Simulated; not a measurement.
# ScAl2: a frozen normal mode

This session takes ScAl2 and sets out to trace the energy along mode 15.

Computed with an electronic-structure code (DFT PBEsol, scalar-relativistic, plane waves, PAW, unless a step's input says otherwise).

1 further run of the same task is left out (set aside as unsound or not needed). Runs told in other sessions of the task aren't counted.

## Step 1: Starting point

It takes space group Fd-3m (No. 227, cubic). The conventional cell has a = 7.527 Å, b = 7.527 Å, c = 7.527 Å, α = 90.00°, β = 90.00°, γ = 90.00°. Sc (site symmetry -43m) has 12 Al at 3.12 Å and 4 Sc at 3.26 Å in its first shell of neighbours. Around Al (site symmetry -3m) lie 6 Al at 2.66 Å and 6 Sc at 3.12 Å.

Structure file:

```xyz
6
Lattice="0.0000 3.7634 3.7634 3.7634 0.0000 3.7634 3.7634 3.7634 0.0000" Properties=species:S:1:pos:R:3 pbc="T T T"
Sc    3.7634    3.7634    3.7634
Sc    5.6451    5.6451    5.6451
Al    0.9409    0.9409    0.9409
Al    0.9409    2.8226    2.8226
Al    2.8226    0.9409    2.8226
Al    2.8226    2.8226    0.9409
```

It goes back to an entry of the Materials Project, which need not be the stable form.

It is the result of an earlier relaxation at this level (volume 17.77 Å³/atom; gap on the mesh: none (metal)).

## Step 2: Zero of energy

The reference gives a free energy of -6323.8970 eV, pressure 0.02 GPa, largest force 0.000 eV/Å and gap on the mesh none (metal). It was computed beforehand with the settings of the runs below.

## Step 3: Setting up a frozen normal mode

Mode 15 of the phonon run on this cell, counted from the lowest, is frozen in: each atom moves by x times its row below, so x is the largest displacement.

```
atom      ux      uy      uz
 Sc1   0.019   0.019   0.019
 Sc2   0.019   0.019   0.019
 Al3   0.577   0.577   0.577
 Al4  -0.609  -0.016  -0.016
 Al5  -0.016  -0.609  -0.016
 Al6  -0.016  -0.016  -0.609
```

## Step 4: Point x = -0.120 Å

input.yaml

```yaml
crystal:
  lattice:
    - [0.0, 3.7634024185, 3.7634024185]
    - [3.7634024185, 0.0, 3.7634024185]
    - [3.7634024185, 3.7634024185, 0.0]
  atoms:
    - { symbol: Sc, position: [0.4996962607, 0.4996962607, 0.4996962607] }
    - { symbol: Sc, position: [0.7496962607, 0.7496962607, 0.7496962607] }
    - { symbol: Al, position: [0.1157952931, 0.1157952931, 0.1157952931] }
    - { symbol: Al, position: [0.6157952931, 0.1347107891, 0.1347107891] }
    - { symbol: Al, position: [0.1347107891, 0.6157952931, 0.1347107891] }
    - { symbol: Al, position: [0.1347107891, 0.1347107891, 0.6157952931] }
basis:
  ecutwfc: 420
kpoints:
  mp_grid: { grid: [12, 12, 12] }
hamiltonian:
  xc: pbesol
scf:
  occupations: { method: gaussian, width: 0.15 }
output:
  forces: true
  stress: true
  eigenvalues: true
  write_density: true
  write_potential: true
  elf: true
  volumetric_format: npy
```

Launch:

```console
> dft run input.yaml --threads 2 --pin off --max-ram 5120MiB --backend cpu --events-out ev --progress --plain --runs-dir out
```

Log:

```text
Warning: RAYON_NUM_THREADS=2 ignored (pool sized by the plan → 2); use --threads N
Engine: dft, aarch64-unknown-linux-gnu
Pseudopotentials: kind: paw
Pseudopotential: Sc, paw, valence charge 11, recommended cutoff 420 eV (normal), Sc.paw
Pseudopotential: Al, paw, valence charge 3, recommended cutoff 420 eV (normal), Al.paw
Functional definition: PBEsol
  exchange = pbesol_x
  correlation = pbesol_c
Crystal: 6 atoms, lattice volume = 106.604 Å³
Basis set: ecut = 420 eV, 2085 PW (Γ), exchange–correlation on 72×72×72 points (8 copies of the dense FFT grid, shifted against one another)
Bands: 23, of which v1, the nominal top of the filled ones, is band 17 counted from 1 (16 counted from 0)
Symmetry: 6 space group operations
Space group: R3m (ITA 160), of the structure as read, at distance tolerance 4.7e-5 Å
k-points: 189 of 1728 (time reversal used)
Non-local potential: Sc, projectors of the file, l = 0: 3, l = 1: 2, l = 2: 3, l = 3: 1
Non-local potential: Al, projectors of the file, l = 0: 2, l = 1: 2, l = 2: 1
PAW form: soft (Blöchl's): semilocal exchange-correlation on the pseudo side does not see the compensation charge
PAW frozen core: Sc, regenerated for the run's functional, and the local potential with it (the file was generated under x = pbe(κ = 0.804, μ = 0.2195149727645171), c = pbe(β = 0.06672455060314922))
PAW frozen core: Al, regenerated for the run's functional, and the local potential with it (the file was generated under x = pbe(κ = 0.804, μ = 0.2195149727645171), c = pbe(β = 0.06672455060314922))
PAW one-centre angular grid: Sc, 590 points (default); XC on 64 Gauss nodes
PAW one-centre angular grid: Al, 110 points (default); XC on 64 Gauss nodes
Initial density: superposition of atomic densities (neutral atoms: chi_scale 0, normalization atom), corrected by the library's trained network
Initial wavefunctions: pseudopotential atomic-orbital guess
Functional: x = pbesol(κ = 0.804, μ = 0.12345679012345678), c = pbesol(β = 0.046)
SCF iter   1: F=—  HF=-6323.710010 eV  |F-HF|=—  |Δ(HF+E_count)|=         —  Δρ=3.16e-3  dr2=1.04e-2  ethr=1.77e-3  ⟨swp⟩=5.9  Hψ=22695  notcnv=0
preconditioner: auto → Kerker (q_TF=auto, 2.255 Å⁻¹)  [metal: Δε(μ)=0.018 eV  Ē_g=5.074 eV  σ=0.150 eV  W_gap=0.07  n_scr=14 (ndim 8)  ℏωp=15.3 eV  f_vac=0.000  D(μ)=3.63/eV (n_scr^D=26)]
SCF iter   2: F=—  HF=-6323.707631 eV  |F-HF|=—  |Δ(HF+E_count)|=   2.38e-3  Δρ=1.38e-3  dr2=1.80e-3  ethr=3.07e-5  ⟨swp⟩=2.5  Hψ=9035  notcnv=0
SCF iter   3: F=—  HF=-6323.707269 eV  |F-HF|=—  |Δ(HF+E_count)|=   3.61e-4  Δρ=3.73e-4  dr2=1.88e-4  ethr=5.28e-6  ⟨swp⟩=3.0  Hψ=7680  notcnv=0
SCF iter   4: F=—  HF=-6323.707251 eV  |F-HF|=—  |Δ(HF+E_count)|=   1.85e-5  Δρ=6.91e-5  dr2=4.98e-6  ethr=5.53e-7  ⟨swp⟩=2.1  Hψ=5423  notcnv=0
SCF iter   5: F=—  HF=-6323.707239 eV  |F-HF|=—  |Δ(HF+E_count)|=   1.22e-5  Δρ=1.56e-5  dr2=2.86e-7  ethr=1.46e-8  ⟨swp⟩=2.7  Hψ=7082  notcnv=0
SCF iter   6: F=-6323.707239 eV  HF=-6323.707239 eV  |F-HF|=2.88e-9  |Δ(HF+E_count)|=   2.82e-8  Δρ=2.70e-6  dr2=8.35e-9  ethr=2.94e-10  ⟨swp⟩=11.4  Hψ=26130  notcnv=0
SCF 1 converged in 6 iterations: F = -6323.707239 eV  dr2 = 8.35e-9
SCF converged after 6 iterations
Free energy (F): -6323.707239 eV
Harris-Foulkes:  -6323.707239 eV  (|F-HF|=2.88e-9)
Internal energy: -6323.665833 eV  (E = F + TS)
E sigma→0 (E₀):  -6323.686536 eV
Entropy (-TS):   -0.041406 eV (-6.901 meV/atom)
Fermi energy:    9.077787 eV
--- Per-component energies (eV) ---
  E_band       = -283.346809
  E_kinetic    = 617.945196
  E_local      = -1945.008373  (includes V_loc(G=0)·N_el)
  E_nonlocal   = 210.317706
  E_hartree    = 728.824737
  E_xc         = -366.598802
  E_vxc        = -376.689899  (∫ρ·V_xc dr)
  E_paw        = -3684.190425  (= ΣΔE_a)
  E_vpaw       = -247.562392  (= ΣTr[D̂ρ^β])
  E_aug_tail   = 0.000011  (compensation charges beyond the density's cutoff)
  E_ewald      = -1885.290490
  E_core_change = 0.334606  (= ΣΔE_core)
  E_smearing   = -0.041406  (= −TS)
  E_closure    = -0.000000  (closes the sum)
  Σ components = -6323.707239   (vs F -6323.707239, Δ=0.00e0)
--- Forces (eV/Å), atoms counted from 1 ---
  atom   1  Sc     0.05914696     0.05914696     0.05914696
  atom   2  Sc     0.03847177     0.03847177     0.03847177
  atom   3  Al     0.85764461     0.85764461     0.85764461
  atom   4  Al    -0.91711956    -0.01907391    -0.01907391
  atom   5  Al    -0.01907391    -0.91711956    -0.01907391
  atom   6  Al    -0.01907391    -0.01907391    -0.91711956
  max |Σ_I F_I| component: 4.04e-6 eV/Å
--- Stress (GPa, compression-positive) ---
        0.724426      -0.147094      -0.147094
       -0.147094       0.724426      -0.147094
       -0.147094      -0.147094       0.724426
  P = ⅓ Tr σ = 0.7244 GPa (7.244 kbar)
--- Band table (eV; the first three rows and the last of 189) ---
  k-point 0: bands = ["-40.0136", "-39.9714", "-18.7946", "-18.7927", "-18.7927", "-18.6808", "-18.6790", "-18.6790", "-0.6568", "5.0302", "6.4788", "6.5018", "6.5018", "6.6248", "6.6248", "6.7637", "7.4366", "7.4366", "9.4071", "11.2118", "11.2118", "11.2347", "11.8939"]
  k-point 1: bands = ["-40.0131", "-39.9719", "-18.7955", "-18.7937", "-18.7927", "-18.6804", "-18.6787", "-18.6780", "-0.6052", "4.7758", "6.1062", "6.2657", "6.3109", "6.7949", "6.8403", "7.1506", "7.5624", "7.6154", "9.6203", "11.0684", "11.2201", "11.2452", "11.8716"]
  k-point 2: bands = ["-40.0115", "-39.9735", "-18.7981", "-18.7963", "-18.7928", "-18.6807", "-18.6766", "-18.6754", "-0.4529", "4.1813", "5.8074", "5.9815", "6.0302", "6.9359", "6.9493", "7.7177", "7.8728", "8.0658", "10.0975", "10.7251", "11.2508", "11.2763", "11.7730"]
  k-point 188: bands = ["-40.0031", "-39.9819", "-18.8061", "-18.8061", "-18.7956", "-18.6841", "-18.6659", "-18.6659", "0.6081", "2.0434", "5.3571", "5.4256", "5.4256", "7.1947", "7.1947", "8.7169", "8.9416", "8.9416", "10.7605", "10.7605", "11.0606", "11.7024", "12.0200"]
```

Run time: 30 s. Hardware: 2 threads of Arm Neoverse V1, shared host; peak memory 0.63 GiB.

The maps below are laid out on this run's own conventional cell (a, b, c = 5.322, 5.322, 13.037 Å).

Density in a lattice plane of the grid's cell (edges 5.32 and 13.04 Å, at 0.000 of the third edge), which holds Sc and Al.

Ten even steps from '0' (0.07 e/Å³) to '9' (7.39 e/Å³):
```
0000000000
0000000000
0000000000
0000000000
0000000000
0000000000
0000000000
0000000000
3100000001
9500000005
3100000001
0000000000
0000000000
3100000001
9500000005
3100000001
0000000000
0000000000
0000000000
0000000000
```
Columns run along the first of these edges and rows up along the second, over one cell in 10 and 20 even steps from the bottom left corner. Atoms in the plane (fractional): Sc at (0.00, 0.50), Sc at (1.00, 0.25), Al at (1.00, 0.88), Al at (0.49, 0.37).

ELF in the same plane.

Ten even steps from '0' (0.00) to '9' (0.74):
```
5898656898
1187434781
0387434783
7887646788
6777888777
8866888668
7888767888
1267545762
9615656516
0924787429
9616898616
1268202862
1268101862
9616888616
0924898429
9615656516
1257535752
6788767887
6776999677
6787898787
```
Columns run along the first of these edges and rows up along the second, over one cell in 10 and 20 even steps from the bottom left corner. Atoms in the plane (fractional): Sc at (0.00, 0.50), Sc at (1.00, 0.25), Al at (1.00, 0.88), Al at (0.49, 0.37).

Both are smooth fields of the valence electrons: close to the nuclei they are not physical.

Outside the cores ELF peaks at 0.77 on the Al–Al line, 1.3 Å from Al; 0.77 between the atoms, 1.4 Å from Al; 0.72 beside Al, off the lines to its neighbours, 1.3 Å from Al.

## Step 5: x = 0.090 Å

input.yaml

```yaml
crystal:
  lattice:
    - [0.0, 3.7634024185, 3.7634024185]
    - [3.7634024185, 0.0, 3.7634024185]
    - [3.7634024185, 3.7634024185, 0.0]
  atoms:
    - { symbol: Sc, position: [0.5002278045, 0.5002278045, 0.5002278045] }
    - { symbol: Sc, position: [0.7502278045, 0.7502278045, 0.7502278045] }
    - { symbol: Al, position: [0.1319035302, 0.1319035302, 0.1319035302] }
    - { symbol: Al, position: [0.6319035302, 0.1177169082, 0.1177169082] }
    - { symbol: Al, position: [0.1177169082, 0.6319035302, 0.1177169082] }
    - { symbol: Al, position: [0.1177169082, 0.1177169082, 0.6319035302] }
basis:
  ecutwfc: 420
kpoints:
  mp_grid: { grid: [12, 12, 12] }
hamiltonian:
  xc: pbesol
scf:
  occupations: { method: gaussian, width: 0.15 }
output:
  forces: true
  stress: true
  eigenvalues: true
```

Launch:

```console
> dft run input.yaml --threads 2 --pin off --max-ram 5120MiB --backend cpu --events-out ev --progress --plain --runs-dir out
```

Log, cut to the lines that bear on the results:

```text
Warning: RAYON_NUM_THREADS=2 ignored (pool sized by the plan → 2); use --threads N
[...]
[... 4 set-up lines as earlier in the session ...]
[...]
Crystal: 6 atoms, lattice volume = 106.604 Å³
Basis set: ecut = 420 eV, 2085 PW (Γ), exchange–correlation on 72×72×72 points (8 copies of the dense FFT grid, shifted against one another)
Bands: 23, of which v1, the nominal top of the filled ones, is band 17 counted from 1 (16 counted from 0)
[... 2 set-up lines as earlier in the session ...]
k-points: 189 of 1728 (time reversal used)
[...]
SCF iter   1: F=—  HF=-6323.793145 eV  |F-HF|=—  |Δ(HF+E_count)|=         —  Δρ=3.18e-3  dr2=1.07e-2  ethr=1.77e-3  ⟨swp⟩=5.9  Hψ=22652  notcnv=0
[...]
SCF iter   6: F=-6323.790344 eV  HF=-6323.790344 eV  |F-HF|=2.75e-9  |Δ(HF+E_count)|=   2.27e-8  Δρ=2.73e-6  dr2=8.17e-9  ethr=2.94e-10  ⟨swp⟩=8.0  Hψ=17075  notcnv=0
[...]
SCF converged after 6 iterations
Free energy (F): -6323.790344 eV
[...]
E sigma→0 (E₀):  -6323.769628 eV
Entropy (-TS):   -0.041432 eV (-6.905 meV/atom)
Fermi energy:    9.079171 eV
[...]
--- Forces (eV/Å), atoms counted from 1 ---
  atom   1  Sc    -0.03031125    -0.03031125    -0.03031125
  atom   2  Sc    -0.04187211    -0.04187211    -0.04187211
  atom   3  Al    -0.64409222    -0.64409222    -0.64409222
  atom   4  Al     0.68463979     0.01582034     0.01582034
  atom   5  Al     0.01582034     0.68463979     0.01582034
  atom   6  Al     0.01582034     0.01582034     0.68463979
[...]
--- Stress (GPa, compression-positive) ---
        0.415028      -0.081570      -0.081570
       -0.081570       0.415028      -0.081570
       -0.081570      -0.081570       0.415028
  P = ⅓ Tr σ = 0.4150 GPa (4.150 kbar)
--- Band table (eV; the first three rows and the last of 189) ---
[... band rows left out ...]
[...]
```

It took 21 s on 2 threads of Arm Neoverse V1, shared host; peak memory 0.62 GiB.

## Step 6: At x = -0.060 Å

input.yaml

```yaml
crystal:
  lattice:
    - [0.0, 3.7634024185, 3.7634024185]
    - [3.7634024185, 0.0, 3.7634024185]
    - [3.7634024185, 3.7634024185, 0.0]
  atoms:
    - { symbol: Sc, position: [0.4998481303, 0.4998481303, 0.4998481303] }
    - { symbol: Sc, position: [0.7498481303, 0.7498481303, 0.7498481303] }
    - { symbol: Al, position: [0.1203976466, 0.1203976466, 0.1203976466] }
    - { symbol: Al, position: [0.6203976466, 0.1298553946, 0.1298553946] }
    - { symbol: Al, position: [0.1298553946, 0.6203976466, 0.1298553946] }
    - { symbol: Al, position: [0.1298553946, 0.1298553946, 0.6203976466] }
basis:
  ecutwfc: 420
kpoints:
  mp_grid: { grid: [12, 12, 12] }
hamiltonian:
  xc: pbesol
scf:
  occupations: { method: gaussian, width: 0.15 }
output:
  forces: true
  stress: true
  eigenvalues: true
```

Launch:

```console
> dft run input.yaml --threads 2 --pin off --max-ram 5120MiB --backend cpu --events-out ev --progress --plain --runs-dir out
```

Log, cut to the lines that bear on the results:

```text
[...]
SCF converged after 6 iterations
Free energy (F): -6323.849612 eV
[...]
E sigma→0 (E₀):  -6323.828881 eV
Entropy (-TS):   -0.041463 eV (-6.910 meV/atom)
Fermi energy:    9.080188 eV
[...]
--- Forces (eV/Å), atoms counted from 1 ---
  atom   1  Sc     0.02637207     0.02637207     0.02637207
  atom   2  Sc     0.02125756     0.02125756     0.02125756
  atom   3  Al     0.42978163     0.42978163     0.42978163
  atom   4  Al    -0.45490694    -0.01125309    -0.01125309
  atom   5  Al    -0.01125309    -0.45490694    -0.01125309
  atom   6  Al    -0.01125309    -0.01125309    -0.45490694
[...]
--- Stress (GPa, compression-positive) ---
        0.193792      -0.035879      -0.035879
       -0.035879       0.193792      -0.035879
       -0.035879      -0.035879       0.193792
  P = ⅓ Tr σ = 0.1938 GPa (1.938 kbar)
--- Band table (eV; the first three rows and the last of 189) ---
  k-point 0: bands = ["-40.0090", "-39.9668", "-18.7888", "-18.7883", "-18.7883", "-18.6751", "-18.6747", "-18.6747", "-0.6458", "5.0647", "6.5228", "6.5401", "6.5401", "6.6496", "6.6496", "6.6973", "7.3867", "7.3867", "9.4214", "11.2209", "11.2209", "11.2267", "11.8993"]
[...]
```

It took 22 s on 2 threads of Arm Neoverse V1, shared host; peak memory 0.62 GiB.

## Step 7: At x = 0.030 Å

input.yaml

```yaml
crystal:
  lattice:
    - [0.0, 3.7634024185, 3.7634024185]
    - [3.7634024185, 0.0, 3.7634024185]
    - [3.7634024185, 3.7634024185, 0.0]
  atoms:
    - { symbol: Sc, position: [0.5000759348, 0.5000759348, 0.5000759348] }
    - { symbol: Sc, position: [0.7500759348, 0.7500759348, 0.7500759348] }
    - { symbol: Al, position: [0.1273011767, 0.1273011767, 0.1273011767] }
    - { symbol: Al, position: [0.6273011767, 0.1225723027, 0.1225723027] }
    - { symbol: Al, position: [0.1225723027, 0.6273011767, 0.1225723027] }
    - { symbol: Al, position: [0.1225723027, 0.1225723027, 0.6273011767] }
basis:
  ecutwfc: 420
kpoints:
  mp_grid: { grid: [12, 12, 12] }
hamiltonian:
  xc: pbesol
scf:
  occupations: { method: gaussian, width: 0.15 }
output:
  forces: true
  stress: true
  eigenvalues: true
```

Launch:

```console
> dft run input.yaml --threads 2 --pin off --max-ram 5120MiB --backend cpu --events-out ev --progress --plain --runs-dir out
```

Log, cut to the lines that bear on the results:

```text
[...]
SCF converged after 6 iterations
Free energy (F): -6323.885136 eV
[...]
E sigma→0 (E₀):  -6323.864393 eV
Entropy (-TS):   -0.041486 eV (-6.914 meV/atom)
Fermi energy:    9.080810 eV
[...]
--- Forces (eV/Å), atoms counted from 1 ---
  atom   1  Sc    -0.01119670    -0.01119670    -0.01119670
  atom   2  Sc    -0.01246959    -0.01246959    -0.01246959
  atom   3  Al    -0.21500221    -0.21500221    -0.21500221
  atom   4  Al     0.22699996     0.00583536     0.00583536
  atom   5  Al     0.00583536     0.22699996     0.00583536
  atom   6  Al     0.00583536     0.00583536     0.22699996
[...]
--- Stress (GPa, compression-positive) ---
        0.060956      -0.008914      -0.008914
       -0.008914       0.060956      -0.008914
       -0.008914      -0.008914       0.060956
  P = ⅓ Tr σ = 0.0610 GPa (0.610 kbar)
--- Band table (eV; the first three rows and the last of 189) ---
  k-point 0: bands = ["-40.0078", "-39.9656", "-18.7874", "-18.7872", "-18.7872", "-18.6737", "-18.6736", "-18.6736", "-0.6431", "5.0735", "6.5425", "6.5486", "6.5486", "6.6582", "6.6582", "6.6720", "7.3730", "7.3730", "9.4250", "11.2232", "11.2232", "11.2247", "11.9006"]
[...]
```

It took 22 s on 2 threads of Arm Neoverse V1, shared host; peak memory 0.62 GiB.

## Step 8: At x = 0.105 Å

input.yaml

```yaml
crystal:
  lattice:
    - [0.0, 3.7634024185, 3.7634024185]
    - [3.7634024185, 0.0, 3.7634024185]
    - [3.7634024185, 3.7634024185, 0.0]
  atoms:
    - { symbol: Sc, position: [0.5002657719, 0.5002657719, 0.5002657719] }
    - { symbol: Sc, position: [0.7502657719, 0.7502657719, 0.7502657719] }
    - { symbol: Al, position: [0.1330541185, 0.1330541185, 0.1330541185] }
    - { symbol: Al, position: [0.6330541185, 0.1165030595, 0.1165030595] }
    - { symbol: Al, position: [0.1165030595, 0.6330541185, 0.1165030595] }
    - { symbol: Al, position: [0.1165030595, 0.1165030595, 0.6330541185] }
basis:
  ecutwfc: 420
kpoints:
  mp_grid: { grid: [12, 12, 12] }
hamiltonian:
  xc: pbesol
scf:
  occupations: { method: gaussian, width: 0.15 }
output:
  forces: true
  stress: true
  eigenvalues: true
```

Launch:

```console
> dft run input.yaml --threads 2 --pin off --max-ram 5120MiB --backend cpu --events-out ev --progress --plain --runs-dir out
```

Log, cut to the lines that bear on the results:

```text
[...]
SCF converged after 6 iterations
Free energy (F): -6323.751778 eV
[...]
E sigma→0 (E₀):  -6323.731069 eV
Entropy (-TS):   -0.041418 eV (-6.903 meV/atom)
Fermi energy:    9.078523 eV
[...]
--- Forces (eV/Å), atoms counted from 1 ---
  atom   1  Sc    -0.03449667    -0.03449667    -0.03449667
  atom   2  Sc    -0.05027604    -0.05027604    -0.05027604
  atom   3  Al    -0.75098365    -0.75098365    -0.75098365
  atom   4  Al     0.80047795     0.01764188     0.01764188
  atom   5  Al     0.01764188     0.80047795     0.01764188
  atom   6  Al     0.01764188     0.01764188     0.80047795
[...]
--- Stress (GPa, compression-positive) ---
        0.558725      -0.111767      -0.111767
       -0.111767       0.558725      -0.111767
       -0.111767      -0.111767       0.558725
  P = ⅓ Tr σ = 0.5587 GPa (5.587 kbar)
--- Band table (eV; the first three rows and the last of 189) ---
  k-point 0: bands = ["-40.0122", "-39.9699", "-18.7928", "-18.7913", "-18.7913", "-18.6790", "-18.6776", "-18.6776", "-0.6534", "5.0409", "6.4893", "6.5143", "6.5143", "6.6312", "6.6312", "6.7462", "7.4218", "7.4218", "9.4116", "11.2146", "11.2146", "11.2322", "11.8956"]
[...]
```

Run time: 23 s. Hardware: 2 threads of Arm Neoverse V1, shared host; peak memory 0.62 GiB.

## Step 9: Point x = 0.075 Å

input.yaml

```yaml
crystal:
  lattice:
    - [0.0, 3.7634024185, 3.7634024185]
    - [3.7634024185, 0.0, 3.7634024185]
    - [3.7634024185, 3.7634024185, 0.0]
  atoms:
    - { symbol: Sc, position: [0.5001898371, 0.5001898371, 0.5001898371] }
    - { symbol: Sc, position: [0.7501898371, 0.7501898371, 0.7501898371] }
    - { symbol: Al, position: [0.1307529418, 0.1307529418, 0.1307529418] }
    - { symbol: Al, position: [0.6307529418, 0.1189307568, 0.1189307568] }
    - { symbol: Al, position: [0.1189307568, 0.6307529418, 0.1189307568] }
    - { symbol: Al, position: [0.1189307568, 0.1189307568, 0.6307529418] }
basis:
  ecutwfc: 420
kpoints:
  mp_grid: { grid: [12, 12, 12] }
hamiltonian:
  xc: pbesol
scf:
  occupations: { method: gaussian, width: 0.15 }
output:
  forces: true
  stress: true
  eigenvalues: true
```

Launch:

```console
> dft run input.yaml --threads 2 --pin off --max-ram 5120MiB --backend cpu --events-out ev --progress --plain --runs-dir out
```

Log, cut to the lines that bear on the results:

```text
[...]
SCF converged after 6 iterations
Free energy (F): -6323.822951 eV
[...]
E sigma→0 (E₀):  -6323.802227 eV
Entropy (-TS):   -0.041448 eV (-6.908 meV/atom)
Fermi energy:    9.079728 eV
[...]
--- Forces (eV/Å), atoms counted from 1 ---
  atom   1  Sc    -0.02590275    -0.02590275    -0.02590275
  atom   2  Sc    -0.03391151    -0.03391151    -0.03391151
  atom   3  Al    -0.53701225    -0.53701225    -0.53701225
  atom   4  Al     0.56948865     0.01367109     0.01367109
  atom   5  Al     0.01367109     0.56948865     0.01367109
  atom   6  Al     0.01367109     0.01367109     0.56948865
[...]
--- Stress (GPa, compression-positive) ---
        0.293372      -0.056324      -0.056324
       -0.056324       0.293372      -0.056324
       -0.056324      -0.056324       0.293372
  P = ⅓ Tr σ = 0.2934 GPa (2.934 kbar)
--- Band table (eV; the first three rows and the last of 189) ---
  k-point 0: bands = ["-40.0099", "-39.9676", "-18.7899", "-18.7892", "-18.7892", "-18.6762", "-18.6755", "-18.6755", "-0.6479", "5.0582", "6.5116", "6.5334", "6.5334", "6.6439", "6.6439", "6.7127", "7.3967", "7.3967", "9.4187", "11.2192", "11.2192", "11.2282", "11.8983"]
[...]
```

Run time: 21 s. Hardware: 2 threads of Arm Neoverse V1, shared host; peak memory 0.62 GiB.

(Part 1 of 2 ends here.)
